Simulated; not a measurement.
# InPt: candidate structures, part 2 of 3

2 trial structures of InPt are relaxed, then compared.

DFT PBE, scalar-relativistic, plane waves, PAW. Earlier steps stand in the parts before.

## Step 7: Coarse relaxation (candidate B)

Input file input.yaml:

```yaml
crystal:
  lattice:
    - [0.0, 3.3985915168, 3.3985915168]
    - [3.3985915168, 0.0, 3.3985915168]
    - [3.3985915168, 3.3985915168, 0.0]
  atoms:
    - { symbol: In, position: [0.5, 0.5, 0.5] }
    - { symbol: In, position: [0.75, 0.75, 0.75] }
    - { symbol: Pt, position: [0.0, 0.0, 0.0] }
    - { symbol: Pt, position: [0.25, 0.25, 0.25] }
basis:
  ecutwfc: 420
kpoints:
  mp_grid: { grid: [4, 4, 4] }
hamiltonian:
  xc: pbe
scf:
  occupations: { method: gaussian, width: 0.1 }
  lower_state_search: "off"
output:
  forces: true
  stress: true
  eigenvalues: true
relax:
  adjacent_minimum: "off"
  f_tol: 0.04
  max_steps: 70
  cell: { stress_tol: 0.4 }
```

Command:

```
dft run input.yaml --threads 1 --pin off --max-ram 2560MiB --backend cpu --events-out ev --progress --plain --runs-dir out
```

Standard output:

```text
Warning: RAYON_NUM_THREADS=1 ignored (pool sized by the plan → 1); use --threads N
Engine: dft, x86_64-unknown-linux-gnu
Pseudopotentials: kind: paw
Pseudopotential: In, paw, valence charge 13, recommended cutoff 420 eV (normal), In.paw
Pseudopotential: Pt, paw, valence charge 18, recommended cutoff 420 eV (normal), Pt.paw
Functional definition: PBE
  parameter kappa = 0.804
  parameter beta = 0.06672455060314922
  exchange = pbe_x(kappa = kappa, mu = beta*pi^2/3)
  correlation = pbe_c(beta = beta)
Crystal: 4 atoms, lattice volume = 78.510 Å³
Basis set: ecut = 420 eV, 1471 PW (Γ), exchange–correlation on 72×72×72 points (8 copies of the dense FFT grid, shifted against one another)
Bands: 38, of which v1, the nominal top of the filled ones, is band 31 counted from 1 (30 counted from 0)
Symmetry: 48 space group operations
Space group: Fd-3m (ITA 227), of the structure as read, at distance tolerance 4.3e-5 Å
k-points: 8 of 64
Non-local potential: In, projectors of the file, l = 0: 2, l = 1: 2, l = 2: 2, l = 3: 2
Non-local potential: Pt, projectors of the file, l = 0: 3, l = 1: 2, l = 2: 2, l = 3: 1
PAW form: soft (Blöchl's): semilocal exchange-correlation on the pseudo side does not see the compensation charge
PAW one-centre angular grid: In, 590 points (default); XC on 64 Gauss nodes
PAW one-centre angular grid: Pt, 590 points (default); XC on 64 Gauss nodes
Initial density: superposition of atomic densities (neutral atoms: chi_scale 0, normalization atom), corrected by the library's trained network
Initial wavefunctions: pseudopotential atomic-orbital guess
Functional: x = pbe(κ = 0.804, μ = 0.2195149727645171), c = pbe(β = 0.06672455060314922)
SCF iter   1: F=—  HF=-36242.039976 eV  |F-HF|=—  |Δ(HF+E_count)|=         —  Δρ=4.53e-3  dr2=2.27e-2  ethr=1.77e-3  ⟨swp⟩=6.2  Hψ=1140  notcnv=0  defer=2
preconditioner: auto → Kerker (q_TF=auto, 2.623 Å⁻¹)  [metal: Δε(μ)=0.026 eV  Ē_g=12.465 eV  σ=0.100 eV  W_gap=0.14  n_scr=26 (ndim 8)  ℏωp=28.4 eV  f_vac=0.000  D(μ)=5.42/eV (n_scr^D=58)]
SCF iter   2: F=—  HF=-36242.037815 eV  |F-HF|=—  |Δ(HF+E_count)|=   2.16e-3  Δρ=2.70e-3  dr2=7.52e-3  ethr=3.66e-5  ⟨swp⟩=1.5  Hψ=384  notcnv=0  defer=2
SCF iter   3: F=—  HF=-36242.036350 eV  |F-HF|=—  |Δ(HF+E_count)|=   1.46e-3  Δρ=4.23e-4  dr2=3.28e-4  ethr=1.21e-5  ⟨swp⟩=1.9  Hψ=326  notcnv=0  defer=2
SCF iter   4: F=—  HF=-36242.036277 eV  |F-HF|=—  |Δ(HF+E_count)|=   7.38e-5  Δρ=1.19e-4  dr2=2.02e-5  ethr=5.28e-7  ⟨swp⟩=2.0  Hψ=361  notcnv=0  defer=2
SCF iter   5: F=—  HF=-36242.036254 eV  |F-HF|=—  |Δ(HF+E_count)|=   2.26e-5  Δρ=2.68e-5  dr2=7.31e-7  ethr=3.25e-8  ⟨swp⟩=2.2  Hψ=401  notcnv=0  defer=2
SCF iter   6: F=-36242.036254 eV  HF=-36242.036254 eV  |F-HF|=9.76e-9  |Δ(HF+E_count)|=   8.45e-8  Δρ=7.81e-6  dr2=3.72e-8  ethr=1.61e-10  ⟨swp⟩=8.4  Hψ=1348  notcnv=0
SCF 1 converged in 6 iterations: F = -36242.036254 eV  dr2 = 3.72e-8
relax step   1: F+E_penalty+E_count = -36242.03625400 eV  Δ(F+E_penalty+E_count) = +0.000e0 eV  max|allowed force component| = 5.204e-18 eV/Å  Δτ_max = 0.0000 Å  P = -6.581 GPa  Ω = 78.510 Å³  (6 SCF iters, dr2 threshold 1.00e-7 eV, accepted)
Crystal: 4 atoms, lattice volume = 67.579 Å³
Basis set: ecut = 420 eV, 1363 PW (Γ), exchange–correlation on 72×72×72 points (8 copies of the dense FFT grid, shifted against one another)
Initial density: handed on by an earlier stage of this run
Initial wavefunctions: those handed on with the density
iter 1 solved again at ethr=3.12e-4 eV; its pass at ethr=3.10e-3 eV (dr2=1.93e-1 eV) is discarded
SCF iter   1: F=—  HF=-36241.923602 eV  |F-HF|=—  |Δ(HF+E_count)|=         —  Δρ=1.40e-2  dr2=1.94e-1  ethr=3.12e-4  ⟨swp⟩=1.4  Hψ=1612  notcnv=0
preconditioner: auto → none  [insulator: Δε(μ)=0.345 eV  Ē_g=13.558 eV  σ=0.100 eV  W_gap=0.79  n_scr=14 (ndim 8)  ℏωp=30.6 eV  f_vac=0.000  D(μ)=3.08/eV (n_scr^D=26)  ε∞_Penn≈6.1]
SCF iter   2: F=—  HF=-36241.885763 eV  |F-HF|=—  |Δ(HF+E_count)|=   3.78e-2  Δρ=4.38e-3  dr2=1.28e-2  ethr=3.12e-4  ⟨swp⟩=2.0  Hψ=416  notcnv=0
SCF iter   3: F=—  HF=-36241.883359 eV  |F-HF|=—  |Δ(HF+E_count)|=   2.40e-3  Δρ=1.06e-3  dr2=5.31e-4  ethr=2.07e-5  ⟨swp⟩=1.8  Hψ=321  notcnv=0
SCF iter   4: F=—  HF=-36241.883340 eV  |F-HF|=—  |Δ(HF+E_count)|=   1.95e-5  Δρ=1.31e-4  dr2=4.17e-6  ethr=8.57e-7  ⟨swp⟩=2.0  Hψ=359  notcnv=0
SCF iter   5: F=—  HF=-36241.883345 eV  |F-HF|=—  |Δ(HF+E_count)|=   5.88e-6  Δρ=1.80e-5  dr2=1.47e-7  ethr=6.73e-9  ⟨swp⟩=2.4  Hψ=543  notcnv=0
SCF iter   6: F=-36241.883345 eV  HF=-36241.883345 eV  |F-HF|=1.11e-8  |Δ(HF+E_count)|=   2.54e-8  Δρ=4.17e-6  dr2=1.10e-8  ethr=2.37e-10  ⟨swp⟩=2.6  Hψ=1068  notcnv=0
SCF 2 converged in 6 iterations: F = -36241.883345 eV  dr2 = 1.10e-8
relax step   2: F+E_penalty+E_count = -36241.88334543 eV  Δ(F+E_penalty+E_count) = +1.529e-1 eV  max|allowed force component| = 9.657e-17 eV/Å  Δτ_max = 0.0000 Å  P = +14.767 GPa  Ω = 67.579 Å³  energy of the carried Pulay correction = +4.448e-3 eV  (6 SCF iters, dr2 threshold 4.00e-7 eV, rejected (line search))
Crystal: 4 atoms, lattice volume = 74.782 Å³
Basis set: ecut = 420 eV, 1459 PW (Γ), exchange–correlation on 72×72×72 points (8 copies of the dense FFT grid, shifted against one another)
iter 1 solved again at ethr=1.75e-4 eV; its pass at ethr=3.10e-3 eV (dr2=1.08e-1 eV) is discarded
SCF iter   1: F=—  HF=-36242.157227 eV  |F-HF|=—  |Δ(HF+E_count)|=         —  Δρ=9.50e-3  dr2=1.08e-1  ethr=1.75e-4  ⟨swp⟩=1.2  Hψ=1581  notcnv=0
preconditioner: auto → Kerker (q_TF=auto, 2.644 Å⁻¹)  [metal: Δε(μ)=0.081 eV  Ē_g=12.804 eV  σ=0.100 eV  W_gap=0.43  n_scr=14 (ndim 8)  ℏωp=29.1 eV  f_vac=0.000  D(μ)=4.85/eV (n_scr^D=58)]
SCF iter   2: F=—  HF=-36242.137495 eV  |F-HF|=—  |Δ(HF+E_count)|=   1.97e-2  Δρ=3.32e-3  dr2=8.10e-3  ethr=1.75e-4  ⟨swp⟩=2.0  Hψ=360  notcnv=0
preconditioner: auto → none  [insulator: Δε(μ)=0.115 eV  Ē_g=12.803 eV  σ=0.100 eV  W_gap=0.58  n_scr=14 (ndim 8)  ℏωp=29.1 eV  f_vac=0.000  D(μ)=4.32/eV (n_scr^D=50)  ε∞_Penn≈6.2]
SCF iter   3: F=—  HF=-36242.136703 eV  |F-HF|=—  |Δ(HF+E_count)|=   7.92e-4  Δρ=1.04e-3  dr2=5.37e-4  ethr=1.31e-5  ⟨swp⟩=1.5  Hψ=313  notcnv=0
SCF iter   4: F=—  HF=-36242.136864 eV  |F-HF|=—  |Δ(HF+E_count)|=   1.61e-4  Δρ=1.77e-4  dr2=1.33e-5  ethr=8.66e-7  ⟨swp⟩=2.4  Hψ=437  notcnv=0
SCF iter   5: F=—  HF=-36242.136858 eV  |F-HF|=—  |Δ(HF+E_count)|=   6.28e-6  Δρ=3.37e-5  dr2=7.43e-7  ethr=2.15e-8  ⟨swp⟩=2.0  Hψ=501  notcnv=0
SCF iter   6: F=—  HF=-36242.136866 eV  |F-HF|=—  |Δ(HF+E_count)|=   7.95e-6  Δρ=6.04e-6  dr2=7.51e-9  ethr=1.20e-9  ⟨swp⟩=2.0  Hψ=448  notcnv=0
SCF iter   7: F=-36242.136866 eV  HF=-36242.136866 eV  |F-HF|=4.37e-10  |Δ(HF+E_count)|=   3.35e-9  Δρ=1.02e-6  dr2=5.24e-10  ethr=4.13e-12  ⟨swp⟩=4.6  Hψ=993  notcnv=0
SCF 3 converged in 7 iterations: F = -36242.136866 eV  dr2 = 5.24e-10
relax step   3: F+E_penalty+E_count = -36242.13686571 eV  Δ(F+E_penalty+E_count) = -1.006e-1 eV  max|allowed force component| = 5.667e-17 eV/Å  Δτ_max = 0.0000 Å  P = -1.619 GPa  Ω = 74.782 Å³  energy of the carried Pulay correction = +1.446e-3 eV  (7 SCF iters, accepted)
Crystal: 4 atoms, lattice volume = 73.820 Å³
iter 1 solved again at ethr=3.60e-6 eV; its pass at ethr=3.10e-3 eV (dr2=2.23e-3 eV) is discarded
SCF iter   1: F=—  HF=-36242.142602 eV  |F-HF|=—  |Δ(HF+E_count)|=         —  Δρ=1.34e-3  dr2=2.07e-3  ethr=3.60e-6  ⟨swp⟩=1.4  Hψ=1313  notcnv=0
preconditioner: auto → none  [insulator: Δε(μ)=0.154 eV  Ē_g=12.895 eV  σ=0.100 eV  W_gap=0.69  n_scr=14 (ndim 8)  ℏωp=29.3 eV  f_vac=0.000  D(μ)=3.74/eV (n_scr^D=26)  ε∞_Penn≈6.2]
SCF iter   2: F=—  HF=-36242.142235 eV  |F-HF|=—  |Δ(HF+E_count)|=   3.67e-4  Δρ=4.05e-4  dr2=1.43e-4  ethr=3.33e-6  ⟨swp⟩=2.0  Hψ=331  notcnv=0
SCF iter   3: F=—  HF=-36242.142191 eV  |F-HF|=—  |Δ(HF+E_count)|=   4.43e-5  Δρ=9.14e-5  dr2=4.69e-6  ethr=2.30e-7  ⟨swp⟩=2.0  Hψ=332  notcnv=0
iter 4 did not close the SCF: its close was put off for the readings that it lacked (scf_convergence_deferred on its scf_iter line)
SCF iter   4: F=-36242.142191 eV  HF=-36242.142191 eV  |F-HF|=1.78e-8  |Δ(HF+E_count)|=   1.59e-7  Δρ=1.34e-5  dr2=4.32e-8  ethr=7.56e-9  ⟨swp⟩=2.1  Hψ=392  notcnv=0
iter 5 did not close the SCF: its close was put off for the readings that it lacked (scf_convergence_deferred on its scf_iter line)
SCF iter   5: F=-36242.142191 eV  HF=-36242.142191 eV  |F-HF|=1.90e-9  |Δ(HF+E_count)|=   3.81e-8  Δρ=2.43e-6  dr2=2.66e-9  ethr=6.97e-11  ⟨swp⟩=2.1  Hψ=543  notcnv=0
SCF iter   6: F=-36242.142191 eV  HF=-36242.142191 eV  |F-HF|=8.73e-11  |Δ(HF+E_count)|=  6.48e-10  Δρ=6.87e-7  dr2=1.87e-10  ethr=4.30e-12  ⟨swp⟩=1.1  Hψ=834  notcnv=0
SCF 4 converged in 6 iterations: F = -36242.142191 eV  dr2 = 1.87e-10
relax step   4: F+E_penalty+E_count = -36242.14219080 eV  Δ(F+E_penalty+E_count) = -5.325e-3 eV  max|allowed force component| = 8.789e-17 eV/Å  Δτ_max = 0.0000 Å  P = -0.001 GPa  Ω = 73.820 Å³  energy of the carried Pulay correction = +1.830e-3 eV  (6 SCF iters, dr2 threshold 4.00e-7 eV, accepted)
Basis set: ecut = 420 eV, 1459 PW (Γ), exchange–correlation on 64×64×64 points (8 copies of the dense FFT grid, shifted against one another)
Initial wavefunctions: pseudopotential atomic-orbital guess (no wavefunctions were taken with the density)
iter 1 solved again at ethr=6.35e-9 eV; its pass at ethr=3.10e-3 eV (dr2=3.94e-6 eV) is discarded
SCF iter   1: F=—  HF=-36242.140317 eV  |F-HF|=—  |Δ(HF+E_count)|=         —  Δρ=1.40e-4  dr2=2.50e-6  ethr=6.35e-9  ⟨swp⟩=3.9  Hψ=2090  notcnv=0
preconditioner: auto → none  [insulator: Δε(μ)=0.148 eV  Ē_g=12.895 eV  σ=0.100 eV  W_gap=0.68  n_scr=14 (ndim 8)  ℏωp=29.3 eV  f_vac=0.000  D(μ)=3.82/eV (n_scr^D=26)  ε∞_Penn≈6.2]
SCF iter   2: F=—  HF=-36242.140318 eV  |F-HF|=—  |Δ(HF+E_count)|=   1.10e-6  Δρ=6.34e-5  dr2=4.74e-7  ethr=4.03e-9  ⟨swp⟩=2.8  Hψ=570  notcnv=0
SCF iter   3: F=—  HF=-36242.140318 eV  |F-HF|=—  |Δ(HF+E_count)|=   3.74e-7  Δρ=1.19e-5  dr2=2.05e-8  ethr=7.64e-10  ⟨swp⟩=2.1  Hψ=509  notcnv=0
iter 4 did not close the SCF: its close was put off for the readings that it lacked (scf_convergence_deferred on its scf_iter line)
SCF iter   4: F=-36242.140318 eV  HF=-36242.140318 eV  |F-HF|=5.82e-10  |Δ(HF+E_count)|=   1.91e-8  Δρ=2.13e-6  dr2=1.25e-9  ethr=3.31e-11  ⟨swp⟩=2.1  Hψ=497  notcnv=0
iter 5 did not close the SCF: its close was put off for the readings that it lacked (scf_convergence_deferred on its scf_iter line)
SCF iter   5: F=-36242.140318 eV  HF=-36242.140318 eV  |F-HF|=1.46e-11  |Δ(HF+E_count)|=  7.57e-10  Δρ=4.14e-7  dr2=5.09e-11  ethr=2.02e-12  ⟨swp⟩=2.9  Hψ=510  notcnv=0
SCF iter   6: F=-36242.140318 eV  HF=-36242.140318 eV  |F-HF|=7.28e-12  |Δ(HF+E_count)|=  2.18e-11  Δρ=4.71e-8  dr2=1.56e-12  ethr=1.00e-12  ⟨swp⟩=2.0  Hψ=876  notcnv=0
SCF 5 converged in 6 iterations: F = -36242.140318 eV  dr2 = 1.56e-12
relax step   5: F+E_penalty+E_count = -36242.14031842 eV  Δ(F+E_penalty+E_count) = +1.872e-3 eV  max|allowed force component| = 9.194e-17 eV/Å  Δτ_max = 0.0000 Å  P = +0.008 GPa  Ω = 73.820 Å³  stress off target by 8.32e-3 GPa  SCF on the basis re-selected at this cell (its energy is not comparable with the rows above)  (6 SCF iters)
basis re-selected at this cell: Δ(F+E_penalty+E_count) = +1.872e-3 eV, ΔP = +0.009 GPa vs the last step (what re-selecting the basis moved, of the pressure what is left beyond the Pulay correction that the steps carried, after the strain that the cell walked since its last selection, with what the two solves' SCF thresholds leave and, on support functions, any second-order correction that the steps lacked; it is no measure of the basis error at this ecutwfc). The dense FFT grid was sized anew with the basis: this SCF ran on 32×32×32 points, the steps before it on 36×36×36, so part of this shift can come from that change (see relax.cell in the input reference). This SCF's stress stands 8.32e-3 GPa from its target on what of the cell is left free (relax.cell.stress_tol is 4.00e-1 GPa) and its largest allowed force component is 9.19e-17 eV/Å (relax.f_tol is 4.00e-2 eV/Å): within both
SCF converged after 6 iterations
Free energy (F): -36242.140318 eV
Harris-Foulkes:  -36242.140318 eV  (|F-HF|=7.28e-12)
Internal energy: -36242.121217 eV  (E = F + TS)
E sigma→0 (E₀):  -36242.130768 eV
Entropy (-TS):   -0.019102 eV (-4.775 meV/atom)
Fermi energy:    17.044084 eV
--- Per-component energies (eV) ---
  E_band       = -348.091286
  E_kinetic    = 1765.006958
  E_local      = -5365.567711  (includes V_loc(G=0)·N_el)
  E_nonlocal   = 1136.017450
  E_hartree    = 2054.475978
  E_xc         = -954.384900
  E_vxc        = -804.797110  (∫ρ·V_xc dr)
  E_paw        = -27220.534431  (= ΣΔE_a)
  E_vpaw       = -1187.703236  (= ΣTr[D̂ρ^β])
  E_aug_tail   = 0.000465  (compensation charges beyond the density's cutoff)
  E_ewald      = -7657.135026
  E_smearing   = -0.019102  (= −TS)
  E_closure    = 0.000000  (closes the sum)
  Σ components = -36242.140318   (vs F -36242.140318, Δ=0.00e0)
--- Forces (eV/Å), atoms counted from 1 ---
  atom   1  In     0.00000000     0.00000000     0.00000000
  atom   2  In    -0.00000000    -0.00000000    -0.00000000
  atom   3  Pt    -0.00000000    -0.00000000    -0.00000000
  atom   4  Pt     0.00000000     0.00000000     0.00000000
  max |Σ_I F_I| component: 3.01e-17 eV/Å
--- Stress (GPa, compression-positive) ---
        0.008322      -0.000000       0.000000
       -0.000000       0.008322      -0.000000
       -0.000000      -0.000000       0.008322
  P = ⅓ Tr σ = 0.0083 GPa (0.083 kbar)
--- Band table (eV; the first three rows and the last of 8) ---
  k-point 0: bands = ["-80.8976", "-80.8852", "-35.1872", "-35.1872", "-35.1872", "-35.0992", "-35.0992", "-35.0992", "1.9284", "1.9284", "1.9284", "1.9678", "1.9678", "2.3784", "2.3784", "2.3784", "2.4954", "2.4954", "6.4842", "12.9857", "12.9857", "12.9857", "13.3575", "13.3575", "14.1078", "14.1078", "14.1078", "15.8240", "15.8240", "17.5739", "18.3445", "19.5700", "19.5700", "19.5700", "21.6339", "21.6339", "21.6339", "22.6060"]
  k-point 1: bands = ["-80.8963", "-80.8865", "-35.1910", "-35.1910", "-35.1839", "-35.1029", "-35.0954", "-35.0954", "1.8863", "1.8863", "1.9241", "2.0398", "2.0398", "2.3653", "2.3670", "2.3670", "2.5003", "2.5003", "7.2286", "12.0757", "12.6562", "12.6562", "13.1252", "13.5569", "13.5569", "14.2792", "14.2792", "15.7328", "15.7328", "17.1413", "17.5539", "19.6899", "19.6899", "20.3542", "20.4690", "20.4690", "20.7473", "23.9993"]
  k-point 2: bands = ["-80.8945", "-80.8883", "-35.1946", "-35.1946", "-35.1803", "-35.1068", "-35.0919", "-35.0919", "1.8723", "1.8723", "1.9327", "2.0744", "2.0744", "2.3355", "2.3832", "2.3832", "2.4872", "2.4872", "9.0778", "9.5739", "12.5507", "12.5507", "13.2736", "13.2736", "13.2758", "15.0129", "15.0129", "15.3269", "15.3921", "15.3921", "17.4432", "19.5569", "19.5569", "19.9047", "19.9047", "20.3715", "25.0465", "25.5140"]
  k-point 7: bands = ["-80.8914", "-80.8914", "-35.2020", "-35.2020", "-35.1434", "-35.1434", "-35.0846", "-35.0846", "1.8164", "1.8164", "2.0811", "2.0811", "2.2020", "2.2020", "2.2911", "2.2911", "2.5514", "2.5514", "10.1281", "10.1281", "12.0018", "12.0018", "13.4693", "13.4693", "13.6944", "13.6944", "15.2107", "15.2107", "15.4212", "15.4212", "15.6125", "15.6125", "21.1954", "21.1954", "21.5430", "21.5430", "26.1301", "26.1301"]
--- Relaxed structure (4 steps of the walk, 3 accepted, 1 SCFs on fresh bases) ---
  F+E_penalty+E_count = -36242.14031842 eV   max|allowed force component| = 9.194e-17 eV/Å   (the final SCF, on the basis selected at the relaxed cell)
  cell:  # Å, volume = 73.8196 Å³
    - [1.7833793442924197e-34, 3.3295113570860253, 3.3295113570860253]
    - [3.3295113570860253, 1.7833810787344939e-34, 3.3295113570860253]
    - [3.3295113570860253, 3.3295113570860253, 2.039157646249539e-56]
  atoms:
    - { symbol: In, position: [0.5, 0.5, 0.5] }
    - { symbol: In, position: [0.7500000000000001, 0.7500000000000001, 0.7500000000000001] }
    - { symbol: Pt, position: [1.357682185581495e-35, -8.85444903640106e-37, -6.788410927907477e-36] }
    - { symbol: Pt, position: [0.25, 0.25, 0.25] }
```

It took 6.3 s on 1 thread of AMD EPYC 7B13 (Zen 3), shared host; peak memory 0.41 GiB.

The steps of the relaxation:

```csv
step,energy from step 1 (eV/cell),largest force component (eV/Å),pressure (GPa),volume (Å³)
1,0.0000,0.0000,-6.58,78.51
2,0.1529,0.0000,14.77,67.58
3,-0.1006,0.0000,-1.62,74.78
4,-0.1059,0.0000,0.00,73.82
5,-0.1041,0.0000,0.01,73.82
```

Step 1 is the start. Step 5 repeats the geometry before it on a plane-wave basis chosen anew for that cell, so its energy need not be comparable with the rows above. Step 2 was tried and not accepted.

Lengths and angles in the start's conventional setting:

|  | before | after | change |
| --- | --- | --- | --- |
| a (Å) | 6.797 | 6.659 | -2.0 % |
| b (Å) | 6.797 | 6.659 | -2.0 % |
| c (Å) | 6.797 | 6.659 | -2.0 % |
| volume (Å³/atom) | 19.63 | 18.45 | -6.0 % |
| shortest distance (Å) | 2.943 | 2.883 | -2.0 % |
| space group (0.01 Å) | Fd-3m | Fd-3m | same |

Forces and stress were held to the start's 48 operations: a distortion of lower symmetry was not tested.

[end of part 2 of 3]
